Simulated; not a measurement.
# HfPdSe4: what a guessed cell relaxes into

Where does this trial cell of HfPdSe4 go when cell and atoms are let free?

Method: DFT PBE, scalar-relativistic, plane waves, PAW.

### 1 The structure to begin with

It takes space group F-43m (No. 216, cubic). The conventional cell has a = 8.098 Å, b = 8.098 Å, c = 8.098 Å, α = 90.00°, β = 90.00°, γ = 90.00°. Hf (site symmetry -43m) is surrounded by 12 Se at 3.36 Å and 4 Pd at 3.51 Å. Pd (site symmetry -43m) has 12 Se at 3.36 Å and 4 Hf at 3.51 Å as nearest neighbours. Around Se (site symmetry 3m) lie 6 Se at 2.86 to 2.87 Å and 3 Pd at 3.36 Å and 3 Hf at 3.36 Å.

Structure file:

```cif
data_structure
_symmetry_space_group_name_H-M 'F-43m'
_symmetry_Int_Tables_number 216
_cell_length_a 8.0984
_cell_length_b 8.0984
_cell_length_c 8.0984
_cell_angle_alpha 90.000
_cell_angle_beta 90.000
_cell_angle_gamma 90.000
_cell_volume 531.12
loop_
_atom_site_label
_atom_site_type_symbol
_atom_site_symmetry_multiplicity
_atom_site_Wyckoff_symbol
_atom_site_fract_x
_atom_site_fract_y
_atom_site_fract_z
_atom_site_occupancy
Hf1 Hf 4 a 0.00000 0.00000 0.00000 1
Pd1 Pd 4 c 0.25000 0.25000 0.25000 1
Se1 Se 16 e 0.62466 0.12466 0.12466 1
```

The cell is invented: species swapped into a database cell of TbInCu4 (F-43m, No. 216), with Hf on the Tb sites, Pd on the In sites and Se on the Cu sites. Its size is a rough estimate.

### 2 A first look at the guess

The input, input.yaml:

```yaml
crystal:
  lattice:
    - [0.0, 4.04919081, 4.04919081]
    - [4.04919081, 0.0, 4.04919081]
    - [4.04919081, 4.04919081, 0.0]
  atoms:
    - { symbol: Hf, position: [0.0, 0.0, 0.0] }
    - { symbol: Pd, position: [0.75, 0.75, 0.75] }
    - { symbol: Se, position: [0.37534295, 0.37534295, 0.87397116] }
    - { symbol: Se, position: [0.87397116, 0.37534295, 0.37534295] }
    - { symbol: Se, position: [0.37534295, 0.87397116, 0.37534295] }
    - { symbol: Se, position: [0.37534295, 0.37534295, 0.37534295] }
basis:
  ecutwfc: 420
kpoints:
  mp_grid: { grid: [4, 4, 4] }
hamiltonian:
  xc: pbe
scf:
  occupations: { method: gaussian, width: 0.1 }
  lower_state_search: "off"
output:
  forces: true
  stress: true
  eigenvalues: true
```

On the command line:

```sh
$ dft run input.yaml --threads 1 --pin off --max-ram 2560MiB --backend cpu --events-out ev --progress --plain --runs-dir out
```

Output (excerpt; [...] marks lines left out):

```text
Warning: RAYON_NUM_THREADS=1 ignored (pool sized by the plan → 1); use --threads N
[...]
Pseudopotentials: kind: paw
Pseudopotential: Hf, paw, valence charge 26, recommended cutoff 420 eV (normal), Hf.paw
Pseudopotential: Pd, paw, valence charge 18, recommended cutoff 420 eV (normal), Pd.paw
Pseudopotential: Se, paw, valence charge 16, recommended cutoff 420 eV (normal), Se.paw
Functional definition: PBE
[...]
Crystal: 6 atoms, lattice volume = 132.781 Å³
Basis set: ecut = 420 eV, 2637 PW (Γ), exchange–correlation on 80×80×80 points (8 copies of the dense FFT grid, shifted against one another)
Bands: 65, of which v1, the nominal top of the filled ones, is band 54 counted from 1 (53 counted from 0)
[...]
SCF converged after 8 iterations
Free energy (F): -44566.874924 eV
[...]
E sigma→0 (E₀):  -44566.849051 eV
Entropy (-TS):   -0.051746 eV (-8.624 meV/atom)
Fermi energy:    12.593344 eV
[...]
--- Forces (eV/Å), atoms counted from 1 ---
  atom   1  Hf    -0.00000000     0.00000000    -0.00000000
  atom   2  Pd     0.00000000    -0.00000000     0.00000000
  atom   3  Se     0.07790626     0.07790626    -0.07790626
  atom   4  Se    -0.07790626     0.07790626     0.07790626
  atom   5  Se     0.07790626    -0.07790626     0.07790626
  atom   6  Se    -0.07790626    -0.07790626    -0.07790626
[...]
--- Stress (GPa, compression-positive) ---
       -4.632793       0.000000       0.000000
        0.000000      -4.632793      -0.000000
        0.000000      -0.000000      -4.632793
  P = ⅓ Tr σ = -4.6328 GPa (-46.328 kbar)
--- Band table (eV; the first three rows and the last of 8) ---
[...]
```

It took 2.3 s on 1 thread of AMD EPYC 9R45 (Zen 5), shared host; peak memory 0.44 GiB.

The probe gives pressure -4.6 GPa, largest force 0.13 eV/Å, gap on this mesh none (metal). A cheap, loose relaxation comes first.

### 3 Spin check on a coarse mesh

Edit input.yaml of step 2 so:

```diff
@@ -7,3 +7,3 @@
     - { symbol: Hf, position: [0.0, 0.0, 0.0] }
-    - { symbol: Pd, position: [0.75, 0.75, 0.75] }
+    - { symbol: Pd, position: [0.75, 0.75, 0.75], spin: 1.0 }
     - { symbol: Se, position: [0.37534295, 0.37534295, 0.87397116] }
@@ -25 +25,4 @@
   eigenvalues: true
+  populations: true
+magnetization:
+  spin_polarized: true
```

On the command line:

```sh
$ dft run input.yaml --threads 1 --pin off --max-ram 2560MiB --backend cpu --events-out ev --progress --plain --runs-dir out
```

Output (excerpt; [...] marks lines left out):

```text
[...]
SCF converged after 22 iterations
Magnetization: 0.0000 μB (54.0000 up, 54.0000 down)
Absolute magnetization: 0.0000 μB (∫|ρ↑−ρ↓|, with the PAW one-centre terms)
Spin contamination: 0.0000 ħ² per cell (⟨S²⟩ above its minimum at these occupations)
[...]
        0.000000      -0.000000      -4.632728
  P = ⅓ Tr σ = -4.6327 GPa (-46.327 kbar)
--- Band table (eV; the first three rows and the last of 16) ---
[...]
--- Löwdin populations: 6 sites ---
  site symbol       q [e]    m [muB]
     0     Hf     25.5559     0.0000
     1     Pd     17.4819    -0.0000
     2     Se     16.0952    -0.0000
     3     Se     16.0952    -0.0000
     4     Se     16.0952    -0.0000
     5     Se     16.0952    -0.0000
  spilling = 0.005385 (of n_electrons = 108.000000)
```

Run time: 12 s. Hardware: 1 thread of AMD EPYC 9R45 (Zen 5), shared host; peak memory 0.49 GiB.

Per atom:

| atom | Löwdin electrons |
| --- | --- |
| Hf1 | 25.56 |
| Pd2 | 17.48 |
| Se3 | 16.10 |
| Se4 | 16.10 |
| Se5 | 16.10 |
| Se6 | 16.10 |

The Löwdin counts miss 0.58 of the 108 electrons, which the atomic orbitals do not span, so they are no charges.

The same cell is solved with trial moments on Pd. The largest site moment that stays is 0.00 μB and the cell's total 0.00 μB. The workflow keeps spin only above 0.25 μB on a site, so the next run goes without spin.

[end of part 1 of 4]
